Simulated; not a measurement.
# C2H5ClSn: inputs that go wrong

Aim: try 4 inputs for C2H5ClSn as typed, read how each ends, and find what has to change.

Program: an electronic-structure code, Gaussian basis. Level of theory: the settings change from run to run. These are calculated values, not measurements.

## 1. The geometry

The geometry comes from an earlier relaxation with PBE0-D4 in a triple-zeta def2 set; it is a stationary point, not always the lowest conformer. Sn takes a core potential in def2 sets; no spin-orbit term is included.

SMILES `C=[CH][SnH2][Cl]`, 9 atoms, charge 0, spin multiplicity 1.

Atoms are counted from 1 here; the program's logs count them from 0.

Bond lengths: C1–C2 1.327 Å, C1–H5 1.087 Å, C1–H6 1.087 Å, C2–Sn3 2.113 Å, C2–H7 1.087 Å, Sn3–Cl4 2.341 Å, Sn3–H8 1.703 Å, Sn3–H9 1.704 Å. Angles: C2–C1–H5 121.7°, C2–C1–H6 122.5°, H5–C1–H6 115.8°, C1–C2–Sn3 121.6°, C1–C2–H7 119.7°, Sn3–C2–H7 118.7°, C2–Sn3–Cl4 107.2°, C2–Sn3–H8 114.2°, C2–Sn3–H9 110.2°, Cl4–Sn3–H8 104.7°, Cl4–Sn3–H9 106.6°, H8–Sn3–H9 113.3°.

Geometry (Å):

```xyz
9
C2H5ClSn
C    -0.11380    1.59432   -0.54898
C     0.43204    0.38940   -0.65843
Sn    0.03668   -1.13604    0.74921
Cl   -1.02637   -2.87683   -0.39926
H     0.08878    2.38194   -1.27078
H    -0.79080    1.85698    0.25968
H     1.09758    0.17343   -1.48992
H     1.43129   -1.84882    1.41819
H    -1.06700   -0.58069    1.92319
```

## 2. Input 1

in.yaml reads:

```yaml
crystal:
  periodic: [false, false, false]
  atoms:
    - {symbol: C, position_ang: [-0.113796, 1.594324, -0.548981]}
    - {symbol: C, position_ang: [0.432036, 0.389403, -0.658432]}
    - {symbol: Sn, position_ang: [0.036684, -1.136038, 0.749205]}
    - {symbol: Cl, position_ang: [-1.026367, -2.876833, -0.399256]}
    - {symbol: H, position_ang: [0.088775, 2.381939, -1.270778]}
    - {symbol: H, position_ang: [-0.790804, 1.856982, 0.259677]}
    - {symbol: H, position_ang: [1.097579, 0.173433, -1.489915]}
    - {symbol: H, position_ang: [1.431290, -1.848819, 1.418192]}
    - {symbol: H, position_ang: [-1.066997, -0.580692, 1.923188]}
basis:
  gaussian: {orbitals: def2-mTZVPP, fitting: {mean_field: cc-pVTZ-jkfit}}
total_charge: -1
magnetization: {spin_polarized: true, initial_magnetization: 1}
hamiltonian: {xc: {name: PBE0}}
```

On the command line:

```bash
$ dft run in.yaml --threads 4 --pin off --events-out ev --progress --plain --max-ram 10444MiB
```

Log:

```text
Functional definition: PBE0
  name "PBE0"
  cite "Adamo & Barone, J. Chem. Phys. 110, 6158 (1999) doi:10.1063/1.478522"
  cite "Perdew, Burke & Ernzerhof, Phys. Rev. Lett. 77, 3865 (1996) doi:10.1103/PhysRevLett.77.3865"
  parent pbe
  parameter a = 0.25
  parameter kappa = 0.804
  parameter beta = 0.06672455060314922
  exchange = (1 - a)*pbe_x(kappa = kappa, mu = beta*pi^2/3) + a*exact_x
  correlation = pbe_c(beta = beta)
Error: <dir> the basis set cc-pVTZ-JKFIT has no functions for Sn
```

It took 0.05 s on 4 threads of Intel Xeon Platinum 8488C, shared host.

**Diagnosis.** The program refused the input. The fitting set named has no entry for an element of this molecule. Cure: leave the fitting key out, or name a set that covers all elements and suits the basis. The input also asks for charge -1 and multiplicity 2, not those of the species named; set them back first.

## 3. Input 2

in.yaml reads:

```yaml
crystal:
  periodic: [false, false, false]
  atoms:
    - {symbol: C, position_ang: [-0.113796, 1.594324, -0.548981]}
    - {symbol: C, position_ang: [0.432036, 0.389403, -0.658432]}
    - {symbol: Sn, position_ang: [0.036684, -1.136038, 0.749205]}
    - {symbol: Cl, position_ang: [-1.026367, -2.876833, -0.399256]}
    - {symbol: H, position_ang: [0.088775, 2.381939, -1.270778]}
    - {symbol: H, position_ang: [-0.790804, 1.856982, 0.259677]}
    - {symbol: H, position_ang: [1.097579, 0.173433, -1.489915]}
    - {symbol: H, position_ang: [1.431290, -1.848819, 1.418192]}
    - {symbol: H, position_ang: [-1.066997, -0.580692, 1.923188]}
basis:
  gaussian: {orbitals: def2-mTZVP}
magnetization: {spin_polarized: true, initial_magnetization: 1}
hamiltonian: {xc: {name: PBE0-DH}}
output: {forces: true}
```

Same command.

Log:

```text
Error: a molecule whose nuclei and cores have a total charge of 56 cannot have a net charge of 0 together with 1 unpaired electrons
```

It took 0.05 s on 4 threads of Intel Xeon Platinum 8488C, shared host.

What is wrong: Refused before any calculation. The number of unpaired electrons doesn't fit the electron count. Cure: make charge and initial_magnetization agree: an even electron count takes an even number of unpaired electrons.

## 4. Input 3

in.yaml reads:

```yaml
crystal:
  periodic: [false, false, false]
  atoms:
    - {symbol: C, position_ang: [-0.431067, 3.021824, -1.231572]}
    - {symbol: C, position_ang: [0.868386, 0.538496, -1.088098]}
    - {symbol: Sn, position_ang: [0.246317, -2.309126, 1.572437]}
    - {symbol: Cl, position_ang: [-1.865887, -5.332375, -0.557619]}
    - {symbol: H, position_ang: [0.201622, 4.532644, -2.453419]}
    - {symbol: H, position_ang: [-1.479843, 3.271975, 0.659008]}
    - {symbol: H, position_ang: [2.152132, 0.127167, -2.746695]}
    - {symbol: H, position_ang: [2.536835, -3.548320, 2.647026]}
    - {symbol: H, position_ang: [-2.234272, -0.968995, 3.326804]}
basis:
  gaussian: {orbitals: def2-TZVPP}
magnetization: {spin_polarized: true, initial_magnetization: 0}
hamiltonian: {xc: {name: HSE06}}
accuracy: high
```

The command is unchanged.

Log:

```text
Functional definition: HSE06
  name "HSE06"
  cite "Heyd, Scuseria & Ernzerhof, J. Chem. Phys. 118, 8207 (2003) doi:10.1063/1.1564060"
  cite "Krukau, Vydrov, Izmaylov & Scuseria, J. Chem. Phys. 125, 224106 (2006) doi:10.1063/1.2404663"
  cite "Heyd & Scuseria, J. Chem. Phys. 120, 7274 (2004) doi:10.1063/1.1668634"
  cite "Ernzerhof & Perdew, J. Chem. Phys. 109, 3313 (1998) doi:10.1063/1.476928"
  cite "Perdew, Burke & Ernzerhof, Phys. Rev. Lett. 77, 3865 (1996) doi:10.1103/PhysRevLett.77.3865"
  parent pbe
  parameter a = 0.25
  parameter omega = 0.11/bohr
  # The whole range is PBE's own exchange, as in plane waves. The composition of these papers is wPBEh.
  exchange = pbe_x - a*pbe_x_sr(omega) + a*exact_x_sr(omega)
  correlation = pbe_c
3524 factors; integrals over basis functions are off by at most 3.3e-7 eV
168 factors; integrals over basis functions are off by at most 1.6e-9 eV
mean field evaluation 1: about -20462.9806 eV, gradient 2.7e1 eV
mean field evaluation 2: about -19999.4344 eV, gradient 1.6e2 eV
mean field evaluation 4: about -20412.5080 eV, gradient 5.9e1 eV
mean field evaluation 8: about -20473.5590 eV, gradient 6.5e-1 eV
mean field evaluation 16: about -20473.5766 eV, gradient 3.3e-3 eV
mean field evaluation 32: about -20476.1974 eV, gradient 1.5e-4 eV
mean field evaluation 64: about -20475.8790 eV, gradient 1.6e0 eV
mean field evaluation 96: about -20476.0192 eV, gradient 8.9e-5 eV
mean field evaluation 128: about -20470.1066 eV, gradient 1.8e1 eV
mean field evaluation 160: about -20476.1813 eV, gradient 8.9e-1 eV
mean field evaluation 192: about -20475.3419 eV, gradient 3.1e0 eV
mean field evaluation 224: about -20476.1476 eV, gradient 1.0e0 eV
mean field -20476.19739564 eV, -752.4863750247 hartree, gradient 7.3e-8 eV, S^2 3.410683; 12 other end points of the search recorded, 0 dependent functions left out
reference -20476.19740261 eV, -752.4863752807 hartree; 28, 28 occupied and 196, 196 virtual orbitals, 3524 factors
Total energy: -20476.19740261 eV, -752.4863752807 hartree
```

Wall time 75 s (4 threads of Intel Xeon Platinum 8488C, shared host); peak memory 1.4 GiB.

**Diagnosis.** It ended without an error, which proves nothing about the input. The coordinates are in bohr but typed as ångström. The shortest distance is 2.04 Å (C1–H5), against 1.09 Å in the relaxed molecule. Its energy is no property of the relaxed molecule. Cure: take the coordinates from the file in ångström.

## 5. Input 4

in.yaml reads:

```yaml
crystal:
  periodic: [false, false, false]
  atoms:
    - {symbol: C, position_ang: [-0.131236, 2.894324, -1.289253]}
    - {symbol: C, position_ang: [0.996195, 0.702914, -1.085782]}
    - {symbol: Sn, position_ang: [0.200719, -2.042236, 1.413680]}
    - {symbol: Cl, position_ang: [-2.035327, -5.196012, -0.637192]}
    - {symbol: H, position_ang: [0.196452, 4.725762, -2.348872]}
    - {symbol: H, position_ang: [-1.259844, 3.539692, 0.532495]}
    - {symbol: H, position_ang: [2.070900, 0.004105, -2.528859]}
    - {symbol: H, position_ang: [2.638819, -3.439585, 2.592435]}
    - {symbol: H, position_ang: [-1.881725, -1.055112, 3.674035]}
basis:
  gaussian: {orbitals: def2-SVPD, final_grid: {core_spheres: 5, valence_spheres: 4, degree: 11}, point_charges: [{charge: -1.00, position_ang: [5.715, -0.898, -0.061]}]}
hamiltonian: {xc: {name: RPBE}, dispersion: d4, pseudopotentials: {relativity: none}}
scf: {lower_state_search: light}
output: {forces: true}
```

The command is unchanged.

Log:

```text
Functional definition: RPBE
  name "RPBE"
  cite "Hammer, Hansen & Nørskov, Phys. Rev. B 59, 7413 (1999) doi:10.1103/PhysRevB.59.7413"
  cite "Perdew, Burke & Ernzerhof, Phys. Rev. Lett. 77, 3865 (1996) doi:10.1103/PhysRevLett.77.3865"
  parameter kappa = 0.804
  parameter beta = 0.06672455060314922
  exchange = rpbe_x(kappa = kappa, mu = beta*pi^2/3)
  correlation = pbe_c(beta = beta)
1287 factors; their error is unknown
mean field evaluation 1: about -20456.1637 eV, gradient 5.5e1 eV
mean field evaluation 2: about -19946.0314 eV, gradient 2.1e2 eV
mean field evaluation 4: about -20115.5093 eV, gradient 1.7e2 eV
mean field evaluation 8: about -20474.2316 eV, gradient 3.3e1 eV
mean field evaluation 16: about -20479.6813 eV, gradient 4.8e-2 eV
mean field evaluation 32: about -20479.6815 eV, gradient 3.0e-6 eV
mean field evaluation 64: about -20479.6078 eV, gradient 1.2e0 eV
mean field evaluation 96: about -20471.7145 eV, gradient 4.7e1 eV
mean field evaluation 128: about -20476.0139 eV, gradient 1.8e1 eV
mean field evaluation 160: about -20479.5966 eV, gradient 3.7e0 eV
mean field -20479.68145692 eV, -752.6144119150 hartree, gradient 3.9e-8 eV, S^2 0.000000; 10 other end points of the search recorded, 0 dependent functions left out
the calculation of the forces begins
reference -20479.68151463 eV, -752.6144140358 hartree; 28, 28 occupied and 111, 111 virtual orbitals, 1287 factors
Total energy: -20480.09953652 eV, -752.6297760571 hartree
Atom 0 at    -0.131236     2.894324    -1.289253 Å, force    -0.119634     0.683250     0.547688 eV/Å
Atom 1 at     0.996195     0.702914    -1.085782 Å, force     0.980124     0.385241    -1.872006 eV/Å
Atom 2 at     0.200719    -2.042236     1.413680 Å, force     0.298049    -0.270051     0.658260 eV/Å
Atom 3 at    -2.035327    -5.196012    -0.637192 Å, force     0.268261     0.407595     0.276885 eV/Å
Atom 4 at     0.196452     4.725762    -2.348872 Å, force    -0.234723    -2.123446     1.274339 eV/Å
Atom 5 at    -1.259844     3.539692     0.532495 Å, force     1.278474    -0.685201    -1.859773 eV/Å
Atom 6 at     2.070900     0.004105    -2.528859 Å, force    -1.894642     1.337948     2.294824 eV/Å
Atom 7 at     2.638819    -3.439585     2.592435 Å, force    -1.138126     0.609193    -0.506086 eV/Å
Atom 8 at    -1.881725    -1.055112     3.674035 Å, force     0.770831    -0.364823    -0.825198 eV/Å
Dipole moment:     1.588390     1.319223     0.255360 e Å
```

Run time: 7 s. Hardware: 4 threads of Intel Xeon Platinum 8488C, shared host.

What is wrong: The run converged, but a converged run isn't a right one. The coordinates are in bohr but typed as ångström. The shortest distance is 1.93 Å (C2–H7), against 1.09 Å in the relaxed molecule. Its energy is no property of the relaxed molecule. Cure: take the coordinates from the file in ångström, and remove the point charge.

## 6. How the tries ended

| input | level | ended | cause | time |
| --- | --- | --- | --- | --- |
| 1 | PBE0/def2-mTZVPP | refused | the fitting set named has no entry for an element of this molecule | 0.05 s |
| 2 | PBE0-DH/def2-mTZVP | refused | the number of unpaired electrons doesn't fit the electron count | 0.05 s |
| 3 | HSE06/def2-TZVPP | converged | the coordinates are in bohr but typed as ångström | 75 s |
| 4 | RPBE/def2-SVPD | converged | the coordinates are in bohr but typed as ångström | 7 s |

2 refused, 2 converged. A refusal costs next to no computing time. The dangerous case is the input that converges on a wrong geometry, charge, spin, basis or grid: often only a look at the input shows it.
